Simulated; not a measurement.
# C₂H₉NOSi: a spread of methods and bases

Aim: run C₂H₉NOSi under a spread of inputs, and see what each costs and gives.

Computed with an electronic-structure code, Gaussian basis. Level: the settings change from run to run.

## 1. The molecule

An earlier PBE0-D4 in a triple-zeta def2 set relaxation fixed the geometry.

SMILES `CN([SiH3])CO`, 14 atoms, charge 0, spin multiplicity 1.

Atoms are counted from 1 here; the program's logs count them from 0.

Bond lengths: C1–N2 1.450 Å, C1–H6 1.093 Å, C1–H7 1.092 Å, C1–H8 1.099 Å, N2–Si3 1.721 Å, N2–C4 1.432 Å, Si3–H9 1.486 Å, Si3–H10 1.494 Å, Si3–H11 1.487 Å, C4–O5 1.408 Å, C4–H12 1.098 Å, C4–H13 1.097 Å, O5–H14 0.962 Å. Angles: N2–C1–H6 110.3°, N2–C1–H7 110.3°, N2–C1–H8 112.2°, H6–C1–H7 107.9°, H6–C1–H8 108.1°, H7–C1–H8 108.0°, C1–N2–Si3 120.7°, C1–N2–C4 114.7°, Si3–N2–C4 121.9°, N2–Si3–H9 107.5°, N2–Si3–H10 114.9°, N2–Si3–H11 108.4°, H9–Si3–H10 108.0°, H9–Si3–H11 111.1°, H10–Si3–H11 107.1°, N2–C4–O5 112.9°, N2–C4–H12 108.5°, N2–C4–H13 111.7° and more.

## 2. LC-wPBE/cc-pVDZ

This run has charge -1, multiplicity 2, high accuracy.

The input, in.yaml:

```yaml
crystal:
  periodic: [false, false, false]
  atoms:
    - {symbol: C, position_ang: [-1.367119, 0.520473, 0.399762]}
    - {symbol: N, position_ang: [-0.073240, -0.035936, 0.054860]}
    - {symbol: Si, position_ang: [0.199199, -1.734497, 0.119446]}
    - {symbol: C, position_ang: [0.769671, 0.836756, -0.705507]}
    - {symbol: O, position_ang: [1.209891, 1.952321, 0.032608]}
    - {symbol: H, position_ang: [-1.244809, 1.497182, 0.874050]}
    - {symbol: H, position_ang: [-1.883461, -0.132717, 1.106418]}
    - {symbol: H, position_ang: [-2.012630, 0.646678, -0.480496]}
    - {symbol: H, position_ang: [1.667137, -1.954349, 0.043138]}
    - {symbol: H, position_ang: [-0.441998, -2.515760, -0.981250]}
    - {symbol: H, position_ang: [-0.352826, -2.250941, 1.399896]}
    - {symbol: H, position_ang: [1.620087, 0.255809, -1.085842]}
    - {symbol: H, position_ang: [0.237722, 1.267603, -1.563157]}
    - {symbol: H, position_ang: [1.659574, 1.618178, 0.814976]}
basis:
  gaussian: {orbitals: cc-pVDZ}
total_charge: -1
magnetization: {spin_polarized: true, initial_magnetization: 1}
hamiltonian: {xc: {name: LC-wPBE}}
accuracy: high
```

The run is started by

```bash
$ dft run in.yaml --threads 4 --pin off --events-out ev --progress --plain --max-ram 10444MiB
```

The program printed:

```text
Functional definition: LC-wPBE
  name "LC-wPBE"
  cite "Vydrov & Scuseria, J. Chem. Phys. 125, 234109 (2006) doi:10.1063/1.2409292"
  cite "Heyd & Scuseria, J. Chem. Phys. 120, 7274 (2004) doi:10.1063/1.1668634"
  cite "Ernzerhof & Perdew, J. Chem. Phys. 109, 3313 (1998) doi:10.1063/1.476928"
  cite "Perdew, Burke & Ernzerhof, Phys. Rev. Lett. 77, 3865 (1996) doi:10.1103/PhysRevLett.77.3865"
  parent pbe
  parameter omega = 0.4/bohr
  exchange = pbe_x_sr(omega) + exact_x_lr(omega)
  correlation = pbe_c
2963 factors; integrals over basis functions are off by at most 4.0e-9 eV
676 factors; integrals over basis functions are off by at most 2.2e-9 eV
mean field evaluation 1: about -13624.8989 eV, gradient 1.9e1 eV
mean field evaluation 2: about -13626.0931 eV, gradient 1.3e1 eV
mean field evaluation 4: about -13626.7021 eV, gradient 7.4e-1 eV
mean field evaluation 8: about -13626.7138 eV, gradient 8.9e-2 eV
mean field evaluation 16: about -13626.7144 eV, gradient 4.8e-3 eV
mean field evaluation 32: about -13626.7144 eV, gradient 2.1e-5 eV
mean field -13626.71436548 eV, -500.7725164126 hartree, gradient 5.6e-8 eV, S^2 0.754284; 4 other end points of the search recorded, 0 dependent functions left out
reference -13626.71436548 eV, -500.7725164126 hartree; 26, 25 occupied and 93, 94 virtual orbitals, 2963 factors
Total energy: -13626.71436548 eV, -500.7725164126 hartree
```

Run time: 6.5 s. Hardware: 4 threads of Intel Xeon 6975P-C, shared host; peak memory 0.67 GiB.

⟨S²⟩ 0.754.

## 3. rPW86-PBE/aug-cc-pVDZ

in.yaml: that of step 2 with these lines changed.

```diff
@@ -18,6 +18,3 @@
 basis:
-  gaussian: {orbitals: cc-pVDZ}
-total_charge: -1
-magnetization: {spin_polarized: true, initial_magnetization: 1}
-hamiltonian: {xc: {name: LC-wPBE}}
-accuracy: high
+  gaussian: {orbitals: aug-cc-pVDZ}
+hamiltonian: {xc: {name: rPW86-PBE}}
```

Same command.

The program printed:

```text
Functional definition: rPW86-PBE
  name "rPW86-PBE"
  cite "Murray, Lee & Langreth, J. Chem. Theory Comput. 5, 2754 (2009) doi:10.1021/ct900365q"
  cite "Perdew, Burke & Ernzerhof, Phys. Rev. Lett. 77, 3865 (1996) doi:10.1103/PhysRevLett.77.3865"
  parent pbe
  exchange = rpw86_x
  correlation = pbe_c
1786 factors; their error is unknown
mean field evaluation 1: about -13639.0401 eV, gradient 8.6e1 eV
mean field evaluation 2: about -13533.1071 eV, gradient 2.1e2 eV
mean field evaluation 4: about -13655.0073 eV, gradient 2.2e1 eV
mean field evaluation 8: about -13655.9617 eV, gradient 7.7e-2 eV
mean field evaluation 16: about -13655.8876 eV, gradient 4.6e-5 eV
mean field -13655.88763101 eV, -501.8446141464 hartree, gradient 4.6e-5 eV, S^2 0.000000; 0 other end points of the search recorded, 0 dependent functions left out
reference -13655.88785821 eV, -501.8446224960 hartree; 25, 25 occupied and 175, 175 virtual orbitals, 1786 factors
Total energy: -13655.88785821 eV, -501.8446224960 hartree
```

Wall time 3.5 s (4 threads of Intel Xeon 6975P-C, shared host).

## 4. wB97X/def2-SVPD

Options: high accuracy.

in.yaml: that of step 3 with these lines changed.

```diff
@@ -18,3 +18,5 @@
 basis:
-  gaussian: {orbitals: aug-cc-pVDZ}
-hamiltonian: {xc: {name: rPW86-PBE}}
+  gaussian: {orbitals: def2-SVPD}
+hamiltonian: {xc: {name: wB97X}}
+accuracy: high
+output: {forces: true}
```

The command is unchanged.

The program printed:

```text
Functional definition: wB97X
  name "wB97X"
  cite "Chai & Head-Gordon, J. Chem. Phys. 128, 084106 (2008) doi:10.1063/1.2834918"
  cite "Becke, J. Chem. Phys. 107, 8554 (1997) doi:10.1063/1.475007"
  parameter omega = 0.3/bohr
  parameter cx = 0.157706
  parameter cx1 = 0.726479
  parameter cx2 = 1.04760
  parameter cx3 = -5.70635
  parameter cx4 = 13.2794
  parameter css1 = -4.33879
  parameter css2 = 18.2308
  parameter css3 = -31.7430
  parameter css4 = 17.2901
  parameter cos1 = 2.37031
  parameter cos2 = -11.3995
  parameter cos3 = 6.58405
  parameter cos4 = -3.78132
  # The coefficients of nought are those of the uniform gas.
  exchange = spin_sum(e_x_unif_sr(omega)*poly(b97_u_x, 1 - cx, cx1, cx2, cx3, cx4)) + cx*exact_x_sr(omega)
      + exact_x_lr(omega)
  correlation = spin_sum(e_c_pw_same_spin*poly(b97_u_same, 1, css1, css2, css3, css4))
      + integral(e_c_pw_opposite_spin*poly(b97_u_opposite, 1, cos1, cos2, cos3, cos4))
3682 factors; integrals over basis functions are off by at most 3.7e-9 eV
639 factors; integrals over basis functions are off by at most 2.0e-9 eV
mean field evaluation 1: about -13623.1484 eV, gradient 4.7e1 eV
mean field evaluation 2: about -13623.6448 eV, gradient 4.7e1 eV
mean field evaluation 4: about -13627.5098 eV, gradient 1.5e0 eV
mean field evaluation 8: about -13627.6352 eV, gradient 5.9e-2 eV
mean field evaluation 16: about -13627.6352 eV, gradient 2.7e-5 eV
mean field -13627.63524404 eV, -500.8063580754 hartree, gradient 3.4e-8 eV, S^2 0.000000; 0 other end points of the search recorded, 0 dependent functions left out
the calculation of the forces begins
reference -13627.63523968 eV, -500.8063579152 hartree; 25, 25 occupied and 154, 154 virtual orbitals, 3682 factors
Total energy: -13627.63523968 eV, -500.8063579152 hartree
Atom 0 at    -1.367119     0.520473     0.399762 Å, force     0.075440    -0.014916    -0.030926 eV/Å
Atom 1 at    -0.073240    -0.035936     0.054860 Å, force    -0.061217     0.380616    -0.004048 eV/Å
Atom 2 at     0.199199    -1.734497     0.119446 Å, force     0.093986    -0.507886     0.060929 eV/Å
Atom 3 at     0.769671     0.836756    -0.705507 Å, force    -0.064633     0.069246     0.045445 eV/Å
Atom 4 at     1.209891     1.952321     0.032608 Å, force     0.081290    -0.072565     0.086685 eV/Å
Atom 5 at    -1.244809     1.497182     0.874050 Å, force     0.015734     0.215304     0.103859 eV/Å
Atom 6 at    -1.883461    -0.132717     1.106418 Å, force    -0.123685    -0.131604     0.161159 eV/Å
Atom 7 at    -2.012630     0.646678    -0.480496 Å, force    -0.116947     0.019356    -0.182293 eV/Å
Atom 8 at     1.667137    -1.954349     0.043138 Å, force     0.090656    -0.023384    -0.006323 eV/Å
Atom 9 at    -0.441998    -2.515760    -0.981250 Å, force    -0.046215    -0.027512    -0.072570 eV/Å
Atom 10 at    -0.352826    -2.250941     1.399896 Å, force    -0.032928    -0.038180     0.076648 eV/Å
Atom 11 at     1.620087     0.255809    -1.085842 Å, force     0.188653    -0.050430    -0.079514 eV/Å
Atom 12 at     0.237722     1.267603    -1.563157 Å, force    -0.107421     0.084504    -0.183702 eV/Å
Atom 13 at     1.659574     1.618178     0.814976 Å, force     0.007288     0.097451     0.024649 eV/Å
Dipole moment:    -0.059171    -0.179645     0.060954 e Å
```

It took 14 s on 4 threads of Intel Xeon 6975P-C, shared host; peak memory 1.5 GiB.

Largest force 0.520 eV/Å, dipole 0.95 D.

## 5. SPW92/pcseg-2

Options: atoms shaken by 0.03 Å, high accuracy.

The input, in.yaml:

```yaml
crystal:
  periodic: [false, false, false]
  atoms:
    - {symbol: C, position_ang: [-1.347074, 0.571960, 0.365638]}
    - {symbol: N, position_ang: [-0.057210, -0.027969, 0.056084]}
    - {symbol: Si, position_ang: [0.188173, -1.729411, 0.073361]}
    - {symbol: C, position_ang: [0.804673, 0.771928, -0.726778]}
    - {symbol: O, position_ang: [1.199895, 1.997052, 0.026654]}
    - {symbol: H, position_ang: [-1.278163, 1.462345, 0.859945]}
    - {symbol: H, position_ang: [-1.879585, -0.119058, 1.090210]}
    - {symbol: H, position_ang: [-2.000726, 0.653258, -0.438627]}
    - {symbol: H, position_ang: [1.704333, -1.916803, 0.115409]}
    - {symbol: H, position_ang: [-0.424068, -2.529382, -0.962541]}
    - {symbol: H, position_ang: [-0.329885, -2.242836, 1.386094]}
    - {symbol: H, position_ang: [1.619364, 0.290844, -1.150542]}
    - {symbol: H, position_ang: [0.246129, 1.213281, -1.630828]}
    - {symbol: H, position_ang: [1.686857, 1.599814, 0.806336]}
basis:
  gaussian: {orbitals: pcseg-2}
hamiltonian: {xc: {name: SPW92}}
accuracy: high
```

Same command.

The program printed:

```text
Functional definition: SPW92
  name "SPW92"
  cite "Dirac, Proc. Camb. Phil. Soc. 26, 376 (1930) doi:10.1017/S0305004100016108"
  cite "Slater, Phys. Rev. 81, 385 (1951) doi:10.1103/PhysRev.81.385"
  cite "Perdew & Wang, Phys. Rev. B 45, 13244 (1992) doi:10.1103/PhysRevB.45.13244"
  exchange = slater_x
  correlation = pw_c
5297 factors; integrals over basis functions are off by at most 1.6e-8 eV
mean field evaluation 1: about -13542.3051 eV, gradient 8.6e1 eV
mean field evaluation 2: about -13476.3310 eV, gradient 1.8e2 eV
mean field evaluation 4: about -13557.6545 eV, gradient 1.6e1 eV
mean field evaluation 8: about -13558.1494 eV, gradient 6.0e-1 eV
mean field evaluation 16: about -13558.1399 eV, gradient 3.2e-4 eV
mean field -13558.13986649 eV, -498.2524500561 hartree, gradient 5.8e-8 eV, S^2 0.000000; 0 other end points of the search recorded, 0 dependent functions left out
reference -13558.13987165 eV, -498.2524502460 hartree; 25, 25 occupied and 255, 255 virtual orbitals, 5297 factors
Total energy: -13558.13987165 eV, -498.2524502460 hartree
```

Wall time 8 s (4 threads of Intel Xeon 6975P-C, shared host); peak memory 2.3 GiB.

## 6. wPBEh/def2-SVPD

Options: finite nuclei.

The input, in.yaml:

```yaml
crystal:
  periodic: [false, false, false]
  atoms:
    - {symbol: C, position_ang: [-1.367119, 0.520473, 0.399762]}
    - {symbol: N, position_ang: [-0.073240, -0.035936, 0.054860]}
    - {symbol: Si, position_ang: [0.199199, -1.734497, 0.119446]}
    - {symbol: C, position_ang: [0.769671, 0.836756, -0.705507]}
    - {symbol: O, position_ang: [1.209891, 1.952321, 0.032608]}
    - {symbol: H, position_ang: [-1.244809, 1.497182, 0.874050]}
    - {symbol: H, position_ang: [-1.883461, -0.132717, 1.106418]}
    - {symbol: H, position_ang: [-2.012630, 0.646678, -0.480496]}
    - {symbol: H, position_ang: [1.667137, -1.954349, 0.043138]}
    - {symbol: H, position_ang: [-0.441998, -2.515760, -0.981250]}
    - {symbol: H, position_ang: [-0.352826, -2.250941, 1.399896]}
    - {symbol: H, position_ang: [1.620087, 0.255809, -1.085842]}
    - {symbol: H, position_ang: [0.237722, 1.267603, -1.563157]}
    - {symbol: H, position_ang: [1.659574, 1.618178, 0.814976]}
basis:
  gaussian: {orbitals: def2-SVPD, nuclear_model: gaussian}
hamiltonian: {xc: {name: wPBEh}}
output: {forces: true}
```

The command is unchanged.

The program printed:

```text
Functional definition: wPBEh
  name "wPBEh"
  cite "Heyd, Scuseria & Ernzerhof, J. Chem. Phys. 118, 8207 (2003) doi:10.1063/1.1564060"
  cite "Krukau, Vydrov, Izmaylov & Scuseria, J. Chem. Phys. 125, 224106 (2006) doi:10.1063/1.2404663"
  cite "Heyd & Scuseria, J. Chem. Phys. 120, 7274 (2004) doi:10.1063/1.1668634"
  cite "Ernzerhof & Perdew, J. Chem. Phys. 109, 3313 (1998) doi:10.1063/1.476928"
  cite "Perdew, Burke & Ernzerhof, Phys. Rev. Lett. 77, 3865 (1996) doi:10.1103/PhysRevLett.77.3865"
  parent pbe
  parameter a = 0.25
  parameter omega = 0.11/bohr
  exchange = wpbe_x - a*pbe_x_sr(omega) + a*exact_x_sr(omega)
  correlation = pbe_c
1519 factors; their error is unknown
222 factors; integrals over basis functions are off by at most 3.1e-7 eV
mean field evaluation 1: about -13612.8655 eV, gradient 5.9e1 eV
mean field evaluation 2: about -13601.3794 eV, gradient 9.4e1 eV
mean field evaluation 4: about -13620.0748 eV, gradient 4.1e0 eV
mean field evaluation 8: about -13620.1509 eV, gradient 3.3e-1 eV
mean field evaluation 16: about -13620.1511 eV, gradient 4.6e-5 eV
mean field -13620.15108638 eV, -500.5313203545 hartree, gradient 4.6e-5 eV, S^2 0.000000; 0 other end points of the search recorded, 0 dependent functions left out
the calculation of the forces begins
reference -13620.15113712 eV, -500.5313222191 hartree; 25, 25 occupied and 154, 154 virtual orbitals, 1519 factors
Total energy: -13620.15113712 eV, -500.5313222191 hartree
Atom 0 at    -1.367119     0.520473     0.399762 Å, force     0.165747    -0.078719    -0.037049 eV/Å
Atom 1 at    -0.073240    -0.035936     0.054860 Å, force    -0.105811     0.512008    -0.026989 eV/Å
Atom 2 at     0.199199    -1.734497     0.119446 Å, force     0.089574    -0.471265     0.039691 eV/Å
Atom 3 at     0.769671     0.836756    -0.705507 Å, force    -0.049893     0.077266     0.184292 eV/Å
Atom 4 at     1.209891     1.952321     0.032608 Å, force     0.020548    -0.081015    -0.011430 eV/Å
Atom 5 at    -1.244809     1.497182     0.874050 Å, force     0.014767     0.212732     0.102117 eV/Å
Atom 6 at    -1.883461    -0.132717     1.106418 Å, force    -0.118537    -0.122658     0.149123 eV/Å
Atom 7 at    -2.012630     0.646678    -0.480496 Å, force    -0.130403     0.022600    -0.178123 eV/Å
Atom 8 at     1.667137    -1.954349     0.043138 Å, force     0.124377    -0.025005    -0.007325 eV/Å
Atom 9 at    -0.441998    -2.515760    -0.981250 Å, force    -0.061701    -0.066316    -0.102345 eV/Å
Atom 10 at    -0.352826    -2.250941     1.399896 Å, force    -0.046344    -0.049486     0.108791 eV/Å
Atom 11 at     1.620087     0.255809    -1.085842 Å, force     0.172985    -0.076545    -0.085668 eV/Å
Atom 12 at     0.237722     1.267603    -1.563157 Å, force    -0.099264     0.085961    -0.188905 eV/Å
Atom 13 at     1.659574     1.618178     0.814976 Å, force     0.023955     0.060444     0.053820 eV/Å
Dipole moment:    -0.056915    -0.166134     0.066028 e Å
```

Wall time 1.9 s (4 threads of Intel Xeon 6975P-C, shared host).

Largest force 0.524 eV/Å, dipole 0.90 D.

## 7. wB97M-V/aug-cc-pVTZ

Set apart from the defaults: coordinates scaled by 1.25, finite nuclei.

The input, in.yaml:

```yaml
crystal:
  periodic: [false, false, false]
  atoms:
    - {symbol: C, position_ang: [-1.708898, 0.650592, 0.499702]}
    - {symbol: N, position_ang: [-0.091550, -0.044921, 0.068575]}
    - {symbol: Si, position_ang: [0.248999, -2.168121, 0.149307]}
    - {symbol: C, position_ang: [0.962088, 1.045945, -0.881884]}
    - {symbol: O, position_ang: [1.512364, 2.440402, 0.040760]}
    - {symbol: H, position_ang: [-1.556011, 1.871478, 1.092563]}
    - {symbol: H, position_ang: [-2.354326, -0.165896, 1.383022]}
    - {symbol: H, position_ang: [-2.515787, 0.808348, -0.600620]}
    - {symbol: H, position_ang: [2.083922, -2.442936, 0.053923]}
    - {symbol: H, position_ang: [-0.552497, -3.144700, -1.226563]}
    - {symbol: H, position_ang: [-0.441032, -2.813677, 1.749871]}
    - {symbol: H, position_ang: [2.025109, 0.319761, -1.357303]}
    - {symbol: H, position_ang: [0.297153, 1.584504, -1.953947]}
    - {symbol: H, position_ang: [2.074467, 2.022722, 1.018720]}
basis:
  gaussian: {orbitals: aug-cc-pVTZ, nuclear_model: gaussian}
hamiltonian: {xc: {name: wB97M-V}}
```

Launched as before.

The program printed:

```text
Functional definition: wB97M-V
  name "wB97M-V"
  cite "Mardirossian & Head-Gordon, J. Chem. Phys. 144, 214110 (2016) doi:10.1063/1.4952647"
  cite "Becke, J. Chem. Phys. 107, 8554 (1997) doi:10.1063/1.475007"
  cite "Vydrov & Van Voorhis, J. Chem. Phys. 133, 244103 (2010) doi:10.1063/1.3521275"
  # Of w^i u^j: cxij and so on, Table III.
  parameter omega = 0.3/bohr
  parameter cx = 0.15
  parameter cx01 = 1.007
  parameter cx10 = 0.259
  parameter css00 = 0.443
  parameter css04 = -1.437
  parameter css10 = -4.535
  parameter css20 = -3.390
  parameter css43 = 4.278
  parameter cos00 = 1.000
  parameter cos10 = 1.358
  parameter cos20 = 2.924
  parameter cos21 = -8.812
  parameter cos60 = -1.390
  parameter cos61 = 9.142
  parameter b = 6.0
  parameter c = 0.01
  gx(w, u) = 1 - cx + cx01*u + cx10*w
  gss(w, u) = css00 + css04*u^4 + css10*w + css20*w^2 + css43*w^4*u^3
  gos(w, u) = cos00 + cos10*w + (cos20 + cos21*u)*w^2 + (cos60 + cos61*u)*w^6
  exchange = spin_sum(e_x_unif_sr(omega)*gx(b97_w, b97_u_x)) + cx*exact_x_sr(omega) + exact_x_lr(omega)
  correlation = spin_sum(e_c_pw_mod_same_spin*gss(b97_w, b97_u_same))
      + integral(e_c_pw_mod_opposite_spin*gos(b97_w_opposite, b97_u_opposite)) + vv10(b, c)
1731 factors; their error is unknown
683 factors; integrals over basis functions are off by at most 3.5e-5 eV
mean field evaluation 1: about -13615.1407 eV, gradient 5.6e1 eV
mean field evaluation 2: about -13607.4450 eV, gradient 8.5e1 eV
mean field evaluation 4: about -13621.8929 eV, gradient 3.2e0 eV
mean field evaluation 8: about -13621.9252 eV, gradient 1.8e-1 eV
mean field evaluation 16: about -13621.9094 eV, gradient 6.9e-4 eV
mean field -13621.90939738 eV, -500.5959370919 hartree, gradient 3.9e-5 eV, S^2 0.000000; 0 other end points of the search recorded, 0 dependent functions left out
reference -13621.90951233 eV, -500.5959413163 hartree; 25, 25 occupied and 416, 416 virtual orbitals, 1731 factors
Total energy: -13621.90951233 eV, -500.5959413163 hartree
```

It took 12 s on 4 threads of Intel Xeon 6975P-C, shared host; peak memory 1.9 GiB.

## 8. PBE0/def2-TZVPD

Set apart from the defaults: D4 dispersion.

The input, in.yaml:

```yaml
crystal:
  periodic: [false, false, false]
  atoms:
    - {symbol: C, position_ang: [-1.367119, 0.520473, 0.399762]}
    - {symbol: N, position_ang: [-0.073240, -0.035936, 0.054860]}
    - {symbol: Si, position_ang: [0.199199, -1.734497, 0.119446]}
    - {symbol: C, position_ang: [0.769671, 0.836756, -0.705507]}
    - {symbol: O, position_ang: [1.209891, 1.952321, 0.032608]}
    - {symbol: H, position_ang: [-1.244809, 1.497182, 0.874050]}
    - {symbol: H, position_ang: [-1.883461, -0.132717, 1.106418]}
    - {symbol: H, position_ang: [-2.012630, 0.646678, -0.480496]}
    - {symbol: H, position_ang: [1.667137, -1.954349, 0.043138]}
    - {symbol: H, position_ang: [-0.441998, -2.515760, -0.981250]}
    - {symbol: H, position_ang: [-0.352826, -2.250941, 1.399896]}
    - {symbol: H, position_ang: [1.620087, 0.255809, -1.085842]}
    - {symbol: H, position_ang: [0.237722, 1.267603, -1.563157]}
    - {symbol: H, position_ang: [1.659574, 1.618178, 0.814976]}
basis:
  gaussian: {orbitals: def2-TZVPD}
hamiltonian: {xc: {name: PBE0}, dispersion: d4}
output: {forces: true}
```

The command is unchanged.

The program printed:

```text
Functional definition: PBE0
  name "PBE0"
  cite "Adamo & Barone, J. Chem. Phys. 110, 6158 (1999) doi:10.1063/1.478522"
  cite "Perdew, Burke & Ernzerhof, Phys. Rev. Lett. 77, 3865 (1996) doi:10.1103/PhysRevLett.77.3865"
  parent pbe
  parameter a = 0.25
  parameter kappa = 0.804
  parameter beta = 0.06672455060314922
  exchange = (1 - a)*pbe_x(kappa = kappa, mu = beta*pi^2/3) + a*exact_x
  correlation = pbe_c(beta = beta)
1466 factors; their error is unknown
mean field evaluation 1: about -13619.6238 eV, gradient 6.5e1 eV
mean field evaluation 2: about -13608.0358 eV, gradient 9.8e1 eV
mean field evaluation 4: about -13628.0380 eV, gradient 4.9e0 eV
mean field evaluation 8: about -13628.0768 eV, gradient 5.0e-1 eV
mean field evaluation 16: about -13628.0771 eV, gradient 2.2e-5 eV
mean field -13628.07708734 eV, -500.8225955174 hartree, gradient 2.2e-5 eV, S^2 0.000000; 0 other end points of the search recorded, 0 dependent functions left out
the calculation of the forces begins
reference -13628.07713145 eV, -500.8225971385 hartree; 25, 25 occupied and 250, 250 virtual orbitals, 1466 factors
Total energy: -13628.31885156 eV, -500.8314801887 hartree
Atom 0 at    -1.367119     0.520473     0.399762 Å, force    -0.003850     0.001164     0.000804 eV/Å
Atom 1 at    -0.073240    -0.035936     0.054860 Å, force     0.002164     0.013650    -0.006278 eV/Å
Atom 2 at     0.199199    -1.734497     0.119446 Å, force     0.005926    -0.014645     0.005883 eV/Å
Atom 3 at     0.769671     0.836756    -0.705507 Å, force    -0.025939    -0.039603    -0.025393 eV/Å
Atom 4 at     1.209891     1.952321     0.032608 Å, force     0.020804     0.003801     0.009761 eV/Å
Atom 5 at    -1.244809     1.497182     0.874050 Å, force    -0.008678    -0.001554     0.005516 eV/Å
Atom 6 at    -1.883461    -0.132717     1.106418 Å, force    -0.000103     0.000782     0.001541 eV/Å
Atom 7 at    -2.012630     0.646678    -0.480496 Å, force     0.001392    -0.000918    -0.003217 eV/Å
Atom 8 at     1.667137    -1.954349     0.043138 Å, force     0.001024     0.002238    -0.001236 eV/Å
Atom 9 at    -0.441998    -2.515760    -0.981250 Å, force    -0.003347     0.003724    -0.003597 eV/Å
Atom 10 at    -0.352826    -2.250941     1.399896 Å, force    -0.001631     0.001909    -0.000035 eV/Å
Atom 11 at     1.620087     0.255809    -1.085842 Å, force     0.001196     0.011971     0.001130 eV/Å
Atom 12 at     0.237722     1.267603    -1.563157 Å, force    -0.000566    -0.001543    -0.002828 eV/Å
Atom 13 at     1.659574     1.618178     0.814976 Å, force     0.011606     0.019024     0.017948 eV/Å
Dipole moment:    -0.054484    -0.146776     0.066090 e Å
```

Wall time 2.9 s (4 threads of Intel Xeon 6975P-C, shared host); peak memory 0.89 GiB.

Largest force 0.054 eV/Å, dipole 0.82 D.

(Continued in part 2 of 2.)
